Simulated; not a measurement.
# LiPd: stress in a strained cell, part 2 of 2

Aim: deform LiPd (equal xx and yy strain of -1 %) and compute stress, forces and field gradients with LAPW, PAW and all-electron datasets made for the crystal.

DFT PBEsol; a database cell (COD). «Crystal datasets» are all-electron PAW datasets made for this crystal.

**5. Datasets made for this crystal**

Contents of input.yaml:

```yaml
crystal:
  lattice:
    - [2.7393290173, 0.0, 0.0]
    - [-1.3696645087, 2.3723285184, 0.0]
    - [0.0, 0.0, 4.149]
  atoms:
    - { symbol: Li, position: [0.6666666667, 0.3333333333, 0.0] }
    - { symbol: Pd, position: [0.0, 0.0, 0.5] }
kpoints:
  mp_grid: { grid: [14, 14, 8] }
scf:
  occupations: { method: fermi_dirac, width: 0.05 }
hamiltonian:
  xc: pbesol
  pseudopotentials: { kind: all_electron, datasets: crystal }
output:
  forces: true
  stress: true
  eigenvalues: true
  efg: { contact_densities: true }
```

The run is started by

```console
$ dft run input.yaml --threads 1 --pin off --max-ram 3072MiB --backend cpu --events-out ev --progress --plain --runs-dir out
```

Output:

```text
hamiltonian.pseudopotentials.datasets: crystal makes datasets for this crystal and solves the spheres of its atoms anew in each pass: cutoff 260.0 eV, the density's 1040.0 eV; for an error of 0.50 meV an atom under PBE, 1.0 meV for the cell; an energy difference from a run of another recipe may be off by several times the error for the cell, under r2SCAN by more, where some 0.1 meV an atom stays at smaller errors; Li in spheres of 1.238 Å, 3 of its electrons in bands; Pd in spheres of 1.365 Å, 18 of its electrons in bands
Pd: output.efg is read without spin–orbit coupling, which moves field gradients at and beside such atoms by some per cent and up to a factor of two; PAW files take it under magnetization.noncollinear and magnetization.spin_orbit
Engine: dft
Pseudopotentials: kind: all_electron
Pseudopotential: Li, paw, valence charge 3, recommended cutoff 260 eV (normal), Koelling and Harmon's equation, gaussian nucleus
Pseudopotential: Pd, paw, valence charge 18, recommended cutoff 260 eV (normal), Koelling and Harmon's equation, gaussian nucleus
Functional definition: PBEsol
  exchange = pbesol_x
  correlation = pbesol_c
Crystal: 2 atoms, lattice volume = 26.963 Å³
Basis set: ecut = 260 eV, 263 PW (Γ), exchange–correlation on 30×30×48 points (8 copies of the dense FFT grid, shifted against one another)
Bands: 15, of which v1, the nominal top of the filled ones, is band 11 counted from 1 (10 counted from 0)
Symmetry: 12 space group operations
Space group: P-6m2 (ITA 187), of the structure as read, at distance tolerance 3.0e-5 Å
k-points: 120 of 1568 (time reversal used)
Non-local potential: Li, projectors of the file, l = 0: 3, l = 1: 1
Non-local potential: Pd, projectors of the file, l = 0: 2, l = 1: 2, l = 2: 2
PAW form: soft (Blöchl's): semilocal exchange-correlation on the pseudo side does not see the compensation charge
PAW one-centre angular grid: Li, 110 points (default); XC on its mesh's 2085 points in the sphere
PAW one-centre angular grid: Pd, 590 points (default); XC on its mesh's 1873 points in the sphere
Initial density: superposition of atomic densities (neutral atoms: chi_scale 0, normalization atom)
Initial wavefunctions: pseudopotential atomic-orbital guess
Functional: x = pbesol(κ = 0.804, μ = 0.12345679012345678), c = pbesol(β = 0.046)
iter 1 solved again at ethr=1.54e-2 eV; its pass at ethr=1.00e-1 eV (dr2=3.24e0 eV) is discarded
SCF iter   1: F=—  HF=-137444.808657 eV  |F-HF|=—  |Δ(HF+E_count)|=         —  Δρ=1.05e-1  dr2=3.34e0  ethr=1.54e-2  ⟨swp⟩=2.0  Hψ=9608  notcnv=0
preconditioner: auto → none  [metal: Δε(μ)=0.047 eV  Ē_g=9.951 eV  σ=0.050 eV  W_gap=0.22  n_scr=2 (ndim 8)  ℏωp=23.7 eV  f_vac=0.000  D(μ)=1.02/eV (n_scr^D=2)  sad-step TF]
iter 2 solved again at ethr=2.97e-4 eV; its pass at ethr=1.54e-2 eV (dr2=6.25e-2 eV) is discarded
SCF iter   2: F=—  HF=-137444.345617 eV  |F-HF|=—  |Δ(HF+E_count)|=   4.63e-1  Δρ=1.56e-2  dr2=6.00e-2  ethr=2.97e-4  ⟨swp⟩=3.4  Hψ=7517  notcnv=0  defer=21
SCF iter   3: F=—  HF=-137444.268692 eV  |F-HF|=—  |Δ(HF+E_count)|=   7.69e-2  Δρ=5.60e-3  dr2=6.83e-3  ethr=2.86e-4  ⟨swp⟩=2.1  Hψ=3601  notcnv=0  defer=4
SCF iter   4: F=—  HF=-137444.301516 eV  |F-HF|=—  |Δ(HF+E_count)|=   3.28e-2  Δρ=1.12e-2  dr2=3.77e-2  ethr=3.25e-5  ⟨swp⟩=3.0  Hψ=5068  notcnv=0  defer=1
SCF iter   5: F=—  HF=-137444.305987 eV  |F-HF|=—  |Δ(HF+E_count)|=   4.47e-3  Δρ=5.00e-3  dr2=8.45e-3  ethr=3.25e-5  ⟨swp⟩=3.0  Hψ=4487  notcnv=0
SCF iter   6: F=—  HF=-137444.306141 eV  |F-HF|=—  |Δ(HF+E_count)|=   1.54e-4  Δρ=1.68e-3  dr2=8.97e-4  ethr=3.25e-5  ⟨swp⟩=2.0  Hψ=3103  notcnv=0
SCF iter   7: F=—  HF=-137444.306018 eV  |F-HF|=—  |Δ(HF+E_count)|=   1.22e-4  Δρ=6.98e-4  dr2=1.53e-4  ethr=4.27e-6  ⟨swp⟩=2.0  Hψ=3924  notcnv=0  defer=1
SCF iter   8: F=—  HF=-137444.305993 eV  |F-HF|=—  |Δ(HF+E_count)|=   2.57e-5  Δρ=1.12e-4  dr2=3.78e-6  ethr=7.30e-7  ⟨swp⟩=2.1  Hψ=3092  notcnv=0  defer=1
SCF iter   9: F=—  HF=-137444.305992 eV  |F-HF|=—  |Δ(HF+E_count)|=   7.85e-7  Δρ=2.54e-5  dr2=1.84e-7  ethr=1.80e-8  ⟨swp⟩=3.0  Hψ=3398  notcnv=0  defer=1
SCF iter  10: F=-137444.305992 eV  HF=-137444.305992 eV  |F-HF|=7.28e-10  |Δ(HF+E_count)|=   3.00e-8  Δρ=2.58e-6  dr2=1.46e-9  ethr=8.79e-10  ⟨swp⟩=2.4  Hψ=3146  notcnv=0  defer=1
SCF 1 converged in 10 iterations: F = -137444.305993 eV  dr2 = 1.46e-9
  Residual-converged pass: ⟨swp⟩=3.4  Hψ=4375  notcnv=0  max |occ|·‖R‖ = 5.2e-6 eV (tolerance 5.3e-6 eV)  dr2=1.44e-9  dr2_onsite=8.08e-10  max |Δocc| = 1.9e-10
SCF converged after 10 iterations
Free energy (F): -137444.305993 eV
Harris-Foulkes:  -137444.305993 eV  (|F-HF|=7.28e-10)
Internal energy: -137444.302489 eV  (E = F + TS)
E sigma→0 (E₀):  -137444.304241 eV
Entropy (-TS):   -0.003504 eV (-1.752 meV/atom)
Past the cutoff: the bands carry plane waves up to 1.75 times it, of which those up to 1.5 times it add -0.000415 eV an atom, each by itself; the spheres take 0.000284 eV an atom off the energy for waves past 1.75 times it
By the cutoff:   a pressure is off by up to 0.008 GPa (1.2 times the spheres' own share and the shells' term, over an atom's volume, and 0.004 GPa: a bound that held against runs at twice the plane waves)
Past the cutoffs: a stress includes -0.0008 GPa for waves and charges beyond them, in addition to the slope of what the spheres take
In the spheres:  the bands' charges fall short by 1.0e-6 e at most (sound up to 1e-3)
Fermi energy:    12.914389 eV
--- Per-component energies (eV) ---
  The terms above E_closure are by the made datasets' own strengths, without shells solved beside the bands.
--- Forces (eV/Å), atoms counted from 1 ---
  atom   1  Li     0.00000000    -0.00000000     0.00000000
  atom   2  Pd    -0.00000000     0.00000000     0.00000000
  max |Σ_I F_I| component: 9.25e-18 eV/Å
--- Stress (GPa, compression-positive) ---
        0.166452      -0.000000       0.000000
       -0.000000       0.166452       0.000000
        0.000000       0.000000      -0.003517
  P = ⅓ Tr σ = 0.1098 GPa (1.098 kbar)
--- PAW observables at the nuclei: V_zz in 10²¹ V/m², potentials from the cell's mean, atoms counted from 1 ---
  atom   1  Li V_zz =    -0.195174   η = 0.0000   by run symmetry: allowed
            electrostatic potential = -173.814365 V   contact ρ = 93.333578 e/Å³
  atom   2  Pd V_zz =    +9.689787   η = 0.0000   by run symmetry: allowed
            electrostatic potential = -7245.194575 V   contact ρ = 864366.733285 e/Å³
--- Band table (eV; the first three rows and the last of 120) ---
  k-point 0: bands = ["-71.1553", "-36.8888", "-36.7454", "-36.7454", "-32.0484", "6.8188", "8.9010", "10.2603", "10.2603", "11.8582", "11.8582", "13.9621", "20.5158"]
  k-point 1: bands = ["-71.1553", "-36.8895", "-36.7454", "-36.7454", "-32.0476", "6.8733", "8.9705", "10.2622", "10.2622", "11.8510", "11.8510", "13.5127", "21.1491"]
  k-point 2: bands = ["-71.1553", "-36.8910", "-36.7454", "-36.7454", "-32.0458", "7.0041", "9.2048", "10.2668", "10.2668", "11.8339", "11.8339", "12.5200", "22.6850"]
  k-point 119: bands = ["-71.1115", "-37.0033", "-36.9531", "-36.8403", "-31.9976", "9.4372", "9.6842", "10.0103", "10.3970", "11.2436", "15.7874", "18.6222", "18.6274"]
```

Run time: 11 s. Hardware: 1 thread of Intel Xeon 6975P-C (Granite Rapids), shared host; peak memory 0.65 GiB.

Read from it: pressure 0.11 GPa; no gap; Vzz Li1 -0.20 (η = 0.00), Pd2 9.69 (η = 0.00) (10²¹ V/m²).

**6. Side by side**

Stress (GPa, compression positive):

```tsv
method	xx	yy	zz	yz	xz	xy
LAPW	0.17	0.17	0.00	0.00	0.00	0.00
PAW	0.20	0.20	0.02	0.00	0.00	0.00
crystal datasets	0.17	0.17	0.00	0.00	0.00	0.00
```

| method | pressure (GPa) | Vzz Li1 (10²¹ V/m²) | Vzz Pd2 (10²¹ V/m²) | SCF cycles, all passes |
| --- | --- | --- | --- | --- |
| LAPW | 0.11 | – | – | 8 |
| PAW | 0.14 | -0.21 | 10.03 | 6 |
| crystal datasets | 0.11 | -0.20 | 9.69 | 10 |

**7. Outcome**

The summary covers parts 1 to 2.

| quantity | value |
| --- | --- |
| pressure | LAPW 0.11, PAW 0.14, crystal datasets 0.11 GPa |
| largest shear or deviatoric stress (LAPW) | 0.11 GPa |

In words: The largest part of the stress beyond the pressure is 0.11 GPa in size, in the zz component; the atoms are carried along and not relaxed. No run of the undeformed cell stands beside it, so the pressure holds what the given cell had before the change. PAW: stress within 0.04 GPa of LAPW. Crystal datasets: stress within 0.01 GPa of LAPW.
